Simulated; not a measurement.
# AlGaC (singlet): PBE, PBE0, B3LYP, wB97M-V, B2PLYP, RKS PBE0, RPA-PBE over vertical spin and charge gaps and displaced geometries, cc-pVDZ

Aim: run AlGaC (singlet) with these functionals over vertical spin and charge gaps and displaced geometries, and hold them against the top wave-function level at the same points.

Computed with an electronic-structure code, Gaussian basis. Level: cc-pVDZ, all electrons in the functionals, frozen cores in the correlation of double hybrids and RPA.

Plan: PBE, PBE0, B3LYP, wB97M-V, B2PLYP, RKS PBE0, RPA-PBE, at charge 0, singlet; charge 0, triplet; charge 1, doublet; displaced geometry v1; displaced geometry v2 (not every functional at every point).

24 further runs of the same task are left out: 12 that didn't finish, 12 set aside as unsound or not needed.

## Step 1: The geometry

The geometry is a PBE0/def2-TZVP stationary point (not a proven minimum). No spin-orbit coupling is included. The filled d shell of Ga may be among the frozen orbitals whatever the setting's name suggests; the logs give the count.

3 atoms, charge 0, spin multiplicity 1.

Atoms are counted from 1 here; the program's logs count them from 0.

Bond lengths: Al1–Ga2 2.693 Å, Ga2–C3 1.936 Å. Angles: Al1–Ga2–C3 180.0°.

No dispersion term is added; wB97M-V holds VV10 nonlocal correlation. B3LYP takes the VWN-RPA correlation.

The geometry shown and the zero of energy belong to the point charge 0, singlet. The yardstick, UCCSD(T), and other wave-function levels (R restricted, U unrestricted, valence and pair active spaces) come from earlier runs.

## Step 2: PBE, charge 0, singlet

in.yaml reads:

```yaml
crystal:
  periodic: [false, false, false]
  atoms:
    - {symbol: Al, position_ang: [0.000000, 0.000000, 2.440782]}
    - {symbol: Ga, position_ang: [0.000000, 0.000000, -0.252482]}
    - {symbol: C, position_ang: [0.000000, 0.000000, -2.188300]}
basis:
  gaussian: {orbitals: cc-pVDZ}
magnetization: {spin_polarized: true, initial_magnetization: 0}
hamiltonian: {xc: {name: PBE}}
output: {orbitals: {seedname: orbitals}}
```

Run with:

```console
> dft run in.yaml --threads 1 --pin off --events-out ev --progress --plain --max-ram 2393MiB
```

Standard output:

```text
Functional definition: PBE
  name "PBE"
  cite "Perdew, Burke & Ernzerhof, Phys. Rev. Lett. 77, 3865 (1996) doi:10.1103/PhysRevLett.77.3865"
  parent pbe
  parameter kappa = 0.804
  parameter beta = 0.06672455060314922
  exchange = pbe_x(kappa = kappa, mu = beta*pi^2/3)
  correlation = pbe_c(beta = beta)
639 factors; integrals over basis functions are off by at most 5.6e-4 eV
mean field evaluation 1: about -59948.2015 eV, gradient 7.3e1 eV
mean field evaluation 2: about -59733.9262 eV, gradient 8.8e1 eV
mean field evaluation 4: about -59934.8701 eV, gradient 6.7e1 eV
mean field evaluation 8: about -59990.6124 eV, gradient 2.5e-1 eV
mean field evaluation 16: about -59990.9623 eV, gradient 6.2e-2 eV
mean field evaluation 32: about -59991.6953 eV, gradient 1.9e-2 eV
mean field evaluation 64: about -59990.8852 eV, gradient 2.3e-1 eV
mean field evaluation 96: about -59990.8405 eV, gradient 2.9e0 eV
mean field evaluation 128: about -59991.6450 eV, gradient 6.2e-2 eV
mean field evaluation 160: about -59991.6954 eV, gradient 2.4e-6 eV
mean field evaluation 192: about -59991.6932 eV, gradient 8.4e-2 eV
mean field evaluation 224: about -59991.5923 eV, gradient 2.1e-1 eV
mean field evaluation 256: about -59990.0166 eV, gradient 9.2e0 eV
mean field evaluation 288: about -59991.5984 eV, gradient 8.3e-1 eV
mean field evaluation 320: about -59991.5821 eV, gradient 1.1e-2 eV
mean field -59991.69539469 eV, -2204.6541419232 hartree, gradient 2.9e-6 eV, S^2 1.002987; 22 other end points of the search recorded, 0 dependent functions left out
reference -59991.69542711 eV, -2204.6541431148 hartree; 25, 25 occupied and 34, 34 virtual orbitals, 639 factors
Total energy: -59991.69542711 eV, -2204.6541431148 hartree
```

Wall time 44 s (1 thread of Arm Neoverse V2, shared host).

From the report: ⟨S²⟩ of the determinant 1.003 (pure singlet: 0.00). The determinant is far from a pure spin state, so its energy mixes those of several spin states (harmless only where they are near-degenerate, as at dissociation).

## Step 3: PBE, charge 0, triplet

in.yaml: that of step 2 with these lines changed.

```diff
@@ -8,3 +8,3 @@
   gaussian: {orbitals: cc-pVDZ}
-magnetization: {spin_polarized: true, initial_magnetization: 0}
+magnetization: {spin_polarized: true, initial_magnetization: 2}
 hamiltonian: {xc: {name: PBE}}
```

Launched as before.

Standard output, cut to the lines that bear on the results:

```text
Functional definition: PBE
  name "PBE"
  cite "Perdew, Burke & Ernzerhof, Phys. Rev. Lett. 77, 3865 (1996) doi:10.1103/PhysRevLett.77.3865"
  parent pbe
[...]
639 factors; integrals over basis functions are off by at most 5.6e-4 eV
[...]
mean field -59991.96519521 eV, -2204.6640569096 hartree, gradient 5.9e-6 eV, S^2 2.329878; 19 other end points of the search recorded, 0 dependent functions left out
reference -59991.96522716 eV, -2204.6640580837 hartree; 26, 24 occupied and 33, 35 virtual orbitals, 639 factors
Total energy: -59991.96522716 eV, -2204.6640580837 hartree
```

Run time: 29 s. Hardware: 1 thread of Arm Neoverse V2, shared host.

From the report: ⟨S²⟩ of the determinant 2.330 (pure triplet: 2.00).

From charge 0, singlet: -0.270 eV.

## Step 4: PBE, displaced geometry v2

in.yaml reads:

```yaml
crystal:
  periodic: [false, false, false]
  atoms:
    - {symbol: Al, position_ang: [0.084376, 0.005225, 2.435780]}
    - {symbol: Ga, position_ang: [-0.080498, 0.013599, -0.245891]}
    - {symbol: C, position_ang: [-0.003878, -0.018825, -2.189889]}
basis:
  gaussian: {orbitals: cc-pVDZ}
magnetization: {spin_polarized: true, initial_magnetization: 0}
hamiltonian: {xc: {name: PBE}}
output: {orbitals: {seedname: orbitals}}
```

Launched as before.

Standard output, cut to the lines that bear on the results:

```text
Functional definition: PBE
  name "PBE"
  cite "Perdew, Burke & Ernzerhof, Phys. Rev. Lett. 77, 3865 (1996) doi:10.1103/PhysRevLett.77.3865"
  parent pbe
[...]
639 factors; integrals over basis functions are off by at most 5.6e-4 eV
[...]
mean field -59991.70040680 eV, -2204.6543261147 hartree, gradient 6.6e-6 eV, S^2 1.012938; 17 other end points of the search recorded, 0 dependent functions left out
reference -59991.70043884 eV, -2204.6543272924 hartree; 25, 25 occupied and 34, 34 virtual orbitals, 639 factors
Total energy: -59991.70043884 eV, -2204.6543272924 hartree
```

Run time: 79 s. Hardware: 1 thread of Arm Neoverse V2, shared host.

From the report: ⟨S²⟩ of the determinant 1.013 (pure singlet: 0.00). The determinant is far from a pure spin state, so its energy mixes those of several spin states (harmless only where they are near-degenerate, as at dissociation).

From charge 0, singlet: -0.005 eV.

## Step 5: PBE0, charge 0, singlet

in.yaml reads:

```yaml
crystal:
  periodic: [false, false, false]
  atoms:
    - {symbol: Al, position_ang: [0.000000, 0.000000, 2.440782]}
    - {symbol: Ga, position_ang: [0.000000, 0.000000, -0.252482]}
    - {symbol: C, position_ang: [0.000000, 0.000000, -2.188300]}
basis:
  gaussian: {orbitals: cc-pVDZ}
magnetization: {spin_polarized: true, initial_magnetization: 0}
hamiltonian: {xc: {name: PBE0}}
output: {forces: true, orbitals: {seedname: orbitals}}
```

The command is unchanged.

Standard output, cut to the lines that bear on the results:

```text
Functional definition: PBE0
  name "PBE0"
  cite "Adamo & Barone, J. Chem. Phys. 110, 6158 (1999) doi:10.1063/1.478522"
  cite "Perdew, Burke & Ernzerhof, Phys. Rev. Lett. 77, 3865 (1996) doi:10.1103/PhysRevLett.77.3865"
  parent pbe
[...]
639 factors; integrals over basis functions are off by at most 5.6e-4 eV
[...]
mean field -59993.16033106 eV, -2204.7079773417 hartree, gradient 4.3e-6 eV, S^2 1.003764; 14 other end points of the search recorded, 0 dependent functions left out
[...]
reference -59993.16035525 eV, -2204.7079782309 hartree; 25, 25 occupied and 34, 34 virtual orbitals, 639 factors
Total energy: -59993.16035525 eV, -2204.7079782309 hartree
Atom 0 at     0.000000     0.000000     2.440782 Å, force    -0.000000    -0.000000     0.208233 eV/Å
Atom 1 at     0.000000     0.000000    -0.252482 Å, force     0.000000     0.000000    -0.335407 eV/Å
Atom 2 at     0.000000     0.000000    -2.188300 Å, force    -0.000000     0.000000     0.127175 eV/Å
Dipole moment:     0.000000     0.000000     0.982526 e Å
```

Run time: 31 s. Hardware: 1 thread of Arm Neoverse V2, shared host.

From the report: ⟨S²⟩ of the determinant 1.004 (pure singlet: 0.00). The determinant is far from a pure spin state, so its energy mixes those of several spin states (harmless only where they are near-degenerate, as at dissociation).

Orbitals, density, ELF and potential are computed afterwards from the orbital file.

Frontier orbitals at PBE0/cc-pVDZ (alpha spin), with the share of their density that lies nearest to each atom:

```tsv
orbital	energy (eV)	lies on
HOMO-1	-5.82	C3 70 %; Ga2 26 %
HOMO	-5.20	C3 48 %; Al1 33 %; Ga2 19 %
LUMO	-3.24	Al1 47 %; Ga2 37 %; C3 16 %
```

ELF in a plane through or near 3 of the atoms.

Values, 10 rows by 14 columns:
```
0.00 0.00 0.00 0.00 0.01 0.02 0.04 0.04 0.01 0.00 0.02 0.06 0.03 0.00
0.00 0.00 0.01 0.08 0.09 0.12 0.21 0.27 0.09 0.05 0.27 0.69 0.56 0.11
0.00 0.00 0.17 0.38 0.26 0.29 0.32 0.43 0.34 0.19 0.61 0.95 0.93 0.46
0.00 0.05 0.66 0.84 0.63 0.53 0.19 0.27 0.76 0.52 0.28 0.92 1.00 0.85
0.00 0.23 0.89 0.96 0.28 0.59 0.61 0.34 0.80 0.20 0.75 0.24 1.00 0.95
0.00 0.27 0.91 0.96 0.56 0.59 0.74 0.58 0.79 0.15 0.53 0.18 1.00 0.96
0.00 0.14 0.82 0.93 0.69 0.58 0.24 0.19 0.80 0.39 0.15 0.60 1.00 0.92
0.00 0.01 0.41 0.65 0.45 0.43 0.27 0.37 0.59 0.37 0.66 0.98 0.99 0.70
0.00 0.00 0.09 0.25 0.19 0.23 0.31 0.41 0.23 0.12 0.51 0.91 0.86 0.32
0.00 0.00 0.00 0.01 0.03 0.05 0.10 0.12 0.03 0.01 0.08 0.29 0.17 0.02
```
The map spans 10.1 Å across and 5.2 Å up, centred on the molecule. Atoms in the plane (x, y in Å): Al1 (2.4, 0.0), Ga2 (-0.3, 0.0), C3 (-2.2, 0.0).

On the surface of density 0.002 e/bohr³ the electrostatic potential runs from -2.09 V near C3 to 2.43 V near Al1.

The spin density lies nearest to C3 70 % (both signs); Ga2 26 % (both signs).

## Step 6: PBE0, charge 0, triplet

in.yaml: that of step 5 with these lines changed.

```diff
@@ -8,4 +8,4 @@
   gaussian: {orbitals: cc-pVDZ}
-magnetization: {spin_polarized: true, initial_magnetization: 0}
+magnetization: {spin_polarized: true, initial_magnetization: 2}
 hamiltonian: {xc: {name: PBE0}}
-output: {forces: true, orbitals: {seedname: orbitals}}
+output: {orbitals: {seedname: orbitals}}
```

Launched as before.

Standard output, cut to the lines that bear on the results:

```text
Functional definition: PBE0
  name "PBE0"
  cite "Adamo & Barone, J. Chem. Phys. 110, 6158 (1999) doi:10.1063/1.478522"
  cite "Perdew, Burke & Ernzerhof, Phys. Rev. Lett. 77, 3865 (1996) doi:10.1103/PhysRevLett.77.3865"
  parent pbe
[...]
639 factors; integrals over basis functions are off by at most 5.6e-4 eV
[...]
mean field -59993.47864258 eV, -2204.7196750744 hartree, gradient 8.3e-6 eV, S^2 2.724671; 17 other end points of the search recorded, 0 dependent functions left out
reference -59993.47866687 eV, -2204.7196759671 hartree; 26, 24 occupied and 33, 35 virtual orbitals, 639 factors
Total energy: -59993.47866687 eV, -2204.7196759671 hartree
```

Run time: 25 s. Hardware: 1 thread of Arm Neoverse V2, shared host.

From the report: ⟨S²⟩ of the determinant 2.725 (pure triplet: 2.00). The determinant is far from a pure spin state, so its energy mixes those of several spin states (harmless only where they are near-degenerate, as at dissociation).

From charge 0, singlet: -0.318 eV.

## Step 7: PBE0, displaced geometry v2

in.yaml reads:

```yaml
crystal:
  periodic: [false, false, false]
  atoms:
    - {symbol: Al, position_ang: [0.084376, 0.005225, 2.435780]}
    - {symbol: Ga, position_ang: [-0.080498, 0.013599, -0.245891]}
    - {symbol: C, position_ang: [-0.003878, -0.018825, -2.189889]}
basis:
  gaussian: {orbitals: cc-pVDZ}
magnetization: {spin_polarized: true, initial_magnetization: 0}
hamiltonian: {xc: {name: PBE0}}
output: {orbitals: {seedname: orbitals}}
```

Launched as before.

Standard output, cut to the lines that bear on the results:

```text
Functional definition: PBE0
  name "PBE0"
  cite "Adamo & Barone, J. Chem. Phys. 110, 6158 (1999) doi:10.1063/1.478522"
  cite "Perdew, Burke & Ernzerhof, Phys. Rev. Lett. 77, 3865 (1996) doi:10.1103/PhysRevLett.77.3865"
  parent pbe
[...]
639 factors; integrals over basis functions are off by at most 5.6e-4 eV
[...]
mean field -59993.15584764 eV, -2204.7078125793 hartree, gradient 2.2e-6 eV, S^2 1.004411; 15 other end points of the search recorded, 0 dependent functions left out
reference -59993.15587167 eV, -2204.7078134624 hartree; 25, 25 occupied and 34, 34 virtual orbitals, 639 factors
Total energy: -59993.15587167 eV, -2204.7078134624 hartree
```

Wall time 56 s (1 thread of Arm Neoverse V2, shared host).

From the report: ⟨S²⟩ of the determinant 1.004 (pure singlet: 0.00). The determinant is far from a pure spin state, so its energy mixes those of several spin states (harmless only where they are near-degenerate, as at dissociation).

From charge 0, singlet: +0.004 eV.

## Step 8: B3LYP, charge 0, singlet

in.yaml reads:

```yaml
crystal:
  periodic: [false, false, false]
  atoms:
    - {symbol: Al, position_ang: [0.000000, 0.000000, 2.440782]}
    - {symbol: Ga, position_ang: [0.000000, 0.000000, -0.252482]}
    - {symbol: C, position_ang: [0.000000, 0.000000, -2.188300]}
basis:
  gaussian: {orbitals: cc-pVDZ}
magnetization: {spin_polarized: true, initial_magnetization: 0}
hamiltonian: {xc: {name: B3LYP}}
```

Launched as before.

Standard output, cut to the lines that bear on the results:

```text
Functional definition: B3LYP
  name "B3LYP"
  cite "Stephens, Devlin, Chabalowski & Frisch, J. Phys. Chem. 98, 11623 (1994) doi:10.1021/j100096a001"
  cite "Becke, Phys. Rev. A 38, 3098 (1988) doi:10.1103/PhysRevA.38.3098"
  cite "Lee, Yang & Parr, Phys. Rev. B 37, 785 (1988) doi:10.1103/PhysRevB.37.785"
  cite "Vosko, Wilk & Nusair, Can. J. Phys. 58, 1200 (1980) doi:10.1139/p80-159"
[...]
639 factors; integrals over basis functions are off by at most 5.6e-4 eV
[...]
mean field -60006.51788847 eV, -2205.1988585226 hartree, gradient 6.2e-6 eV, S^2 1.002672; 17 other end points of the search recorded, 0 dependent functions left out
reference -60006.51809185 eV, -2205.1988659967 hartree; 25, 25 occupied and 34, 34 virtual orbitals, 639 factors
Total energy: -60006.51809185 eV, -2205.1988659967 hartree
```

Run time: 30 s. Hardware: 1 thread of Arm Neoverse V2, shared host.

From the report: ⟨S²⟩ of the determinant 1.003 (pure singlet: 0.00). The determinant is far from a pure spin state, so its energy mixes those of several spin states (harmless only where they are near-degenerate, as at dissociation).

## Step 9: B3LYP, charge 0, triplet

in.yaml: that of step 8 with these lines changed.

```diff
@@ -8,3 +8,3 @@
   gaussian: {orbitals: cc-pVDZ}
-magnetization: {spin_polarized: true, initial_magnetization: 0}
+magnetization: {spin_polarized: true, initial_magnetization: 2}
 hamiltonian: {xc: {name: B3LYP}}
```

Same command.

Standard output, cut to the lines that bear on the results:

```text
Functional definition: B3LYP
  name "B3LYP"
  cite "Stephens, Devlin, Chabalowski & Frisch, J. Phys. Chem. 98, 11623 (1994) doi:10.1021/j100096a001"
  cite "Becke, Phys. Rev. A 38, 3098 (1988) doi:10.1103/PhysRevA.38.3098"
  cite "Lee, Yang & Parr, Phys. Rev. B 37, 785 (1988) doi:10.1103/PhysRevB.37.785"
  cite "Vosko, Wilk & Nusair, Can. J. Phys. 58, 1200 (1980) doi:10.1139/p80-159"
[...]
639 factors; integrals over basis functions are off by at most 5.6e-4 eV
[...]
mean field -60006.73936231 eV, -2205.2069975361 hartree, gradient 3.1e-6 eV, S^2 2.007249; 7 other end points of the search recorded, 0 dependent functions left out
reference -60006.73956690 eV, -2205.2070050547 hartree; 26, 24 occupied and 33, 35 virtual orbitals, 639 factors
Total energy: -60006.73956690 eV, -2205.2070050547 hartree
```

It took 14 s on 1 thread of Arm Neoverse V2, shared host.

From the report: ⟨S²⟩ of the determinant 2.007 (pure triplet: 2.00).

From charge 0, singlet: -0.221 eV.

## Step 10: B3LYP, displaced geometry v2

in.yaml reads:

```yaml
crystal:
  periodic: [false, false, false]
  atoms:
    - {symbol: Al, position_ang: [0.084376, 0.005225, 2.435780]}
    - {symbol: Ga, position_ang: [-0.080498, 0.013599, -0.245891]}
    - {symbol: C, position_ang: [-0.003878, -0.018825, -2.189889]}
basis:
  gaussian: {orbitals: cc-pVDZ}
magnetization: {spin_polarized: true, initial_magnetization: 0}
hamiltonian: {xc: {name: B3LYP}}
```

The command is unchanged.

Standard output, cut to the lines that bear on the results:

```text
Functional definition: B3LYP
  name "B3LYP"
  cite "Stephens, Devlin, Chabalowski & Frisch, J. Phys. Chem. 98, 11623 (1994) doi:10.1021/j100096a001"
  cite "Becke, Phys. Rev. A 38, 3098 (1988) doi:10.1103/PhysRevA.38.3098"
  cite "Lee, Yang & Parr, Phys. Rev. B 37, 785 (1988) doi:10.1103/PhysRevB.37.785"
  cite "Vosko, Wilk & Nusair, Can. J. Phys. 58, 1200 (1980) doi:10.1139/p80-159"
[...]
639 factors; integrals over basis functions are off by at most 5.6e-4 eV
[...]
mean field -60006.51549203 eV, -2205.1987704551 hartree, gradient 9.7e-8 eV, S^2 1.003211; 21 other end points of the search recorded, 0 dependent functions left out
reference -60006.51569562 eV, -2205.1987779367 hartree; 25, 25 occupied and 34, 34 virtual orbitals, 639 factors
Total energy: -60006.51569562 eV, -2205.1987779367 hartree
```

It took 96 s on 1 thread of Arm Neoverse V2, shared host.

From the report: ⟨S²⟩ of the determinant 1.003 (pure singlet: 0.00). The determinant is far from a pure spin state, so its energy mixes those of several spin states (harmless only where they are near-degenerate, as at dissociation).

From charge 0, singlet: +0.002 eV.

## Step 11: wB97M-V, charge 0, singlet

in.yaml reads:

```yaml
crystal:
  periodic: [false, false, false]
  atoms:
    - {symbol: Al, position_ang: [0.000000, 0.000000, 2.440782]}
    - {symbol: Ga, position_ang: [0.000000, 0.000000, -0.252482]}
    - {symbol: C, position_ang: [0.000000, 0.000000, -2.188300]}
basis:
  gaussian: {orbitals: cc-pVDZ}
magnetization: {spin_polarized: true, initial_magnetization: 0}
hamiltonian: {xc: {name: wB97M-V}}
output: {forces: true, orbitals: {seedname: orbitals}}
```

The command is unchanged.

Standard output, cut to the lines that bear on the results:

```text
Functional definition: wB97M-V
  name "wB97M-V"
  cite "Mardirossian & Head-Gordon, J. Chem. Phys. 144, 214110 (2016) doi:10.1063/1.4952647"
  cite "Becke, J. Chem. Phys. 107, 8554 (1997) doi:10.1063/1.475007"
  cite "Vydrov & Van Voorhis, J. Chem. Phys. 133, 244103 (2010) doi:10.1063/1.3521275"
  # Of w^i u^j: cxij and so on, Table III.
[...]
  gx(w, u) = 1 - cx + cx01*u + cx10*w
  gss(w, u) = css00 + css04*u^4 + css10*w + css20*w^2 + css43*w^4*u^3
  gos(w, u) = cos00 + cos10*w + (cos20 + cos21*u)*w^2 + (cos60 + cos61*u)*w^6
[...]
      + integral(e_c_pw_mod_opposite_spin*gos(b97_w_opposite, b97_u_opposite)) + vv10(b, c)
639 factors; integrals over basis functions are off by at most 5.6e-4 eV
185 factors; integrals over basis functions are off by at most 1.5e-5 eV
[...]
mean field -60000.85551080 eV, -2204.9907699814 hartree, gradient 2.2e-5 eV, S^2 1.001518; 9 other end points of the search recorded, 0 dependent functions left out
[...]
reference -60000.85554782 eV, -2204.9907713417 hartree; 25, 25 occupied and 34, 34 virtual orbitals, 639 factors
Total energy: -60000.85554782 eV, -2204.9907713417 hartree
Atom 0 at     0.000000     0.000000     2.440782 Å, force    -0.000000    -0.000000     0.068349 eV/Å
Atom 1 at     0.000000     0.000000    -0.252482 Å, force     0.000000    -0.000000    -0.686167 eV/Å
Atom 2 at     0.000000     0.000000    -2.188300 Å, force    -0.000000    -0.000000     0.617817 eV/Å
Dipole moment:     0.000000     0.000000     1.169382 e Å
```

It took 71 s on 1 thread of Arm Neoverse V2, shared host; peak memory 0.29 GiB.

From the report: ⟨S²⟩ of the determinant 1.002 (pure singlet: 0.00). The determinant is far from a pure spin state, so its energy mixes those of several spin states (harmless only where they are near-degenerate, as at dissociation).

## Step 12: wB97M-V, charge 0, triplet

in.yaml: that of step 11 with these lines changed.

```diff
@@ -8,4 +8,4 @@
   gaussian: {orbitals: cc-pVDZ}
-magnetization: {spin_polarized: true, initial_magnetization: 0}
+magnetization: {spin_polarized: true, initial_magnetization: 2}
 hamiltonian: {xc: {name: wB97M-V}}
-output: {forces: true, orbitals: {seedname: orbitals}}
+output: {orbitals: {seedname: orbitals}}
```

Launched as before.

Standard output, cut to the lines that bear on the results:

```text
Functional definition: wB97M-V
  name "wB97M-V"
  cite "Mardirossian & Head-Gordon, J. Chem. Phys. 144, 214110 (2016) doi:10.1063/1.4952647"
  cite "Becke, J. Chem. Phys. 107, 8554 (1997) doi:10.1063/1.475007"
  cite "Vydrov & Van Voorhis, J. Chem. Phys. 133, 244103 (2010) doi:10.1063/1.3521275"
  # Of w^i u^j: cxij and so on, Table III.
[...]
  gx(w, u) = 1 - cx + cx01*u + cx10*w
  gss(w, u) = css00 + css04*u^4 + css10*w + css20*w^2 + css43*w^4*u^3
  gos(w, u) = cos00 + cos10*w + (cos20 + cos21*u)*w^2 + (cos60 + cos61*u)*w^6
[...]
      + integral(e_c_pw_mod_opposite_spin*gos(b97_w_opposite, b97_u_opposite)) + vv10(b, c)
639 factors; integrals over basis functions are off by at most 5.6e-4 eV
185 factors; integrals over basis functions are off by at most 1.5e-5 eV
[...]
mean field -60001.20232514 eV, -2205.0035151732 hartree, gradient 1.1e-5 eV, S^2 2.010826; 4 other end points of the search recorded, 0 dependent functions left out
reference -60001.20236213 eV, -2205.0035165325 hartree; 26, 24 occupied and 33, 35 virtual orbitals, 639 factors
Total energy: -60001.20236213 eV, -2205.0035165325 hartree
```

Wall time 45 s (1 thread of Arm Neoverse V2, shared host); peak memory 0.28 GiB.

From the report: ⟨S²⟩ of the determinant 2.011 (pure triplet: 2.00).

From charge 0, singlet: -0.347 eV.

(Part 1 of 2 ends here.)
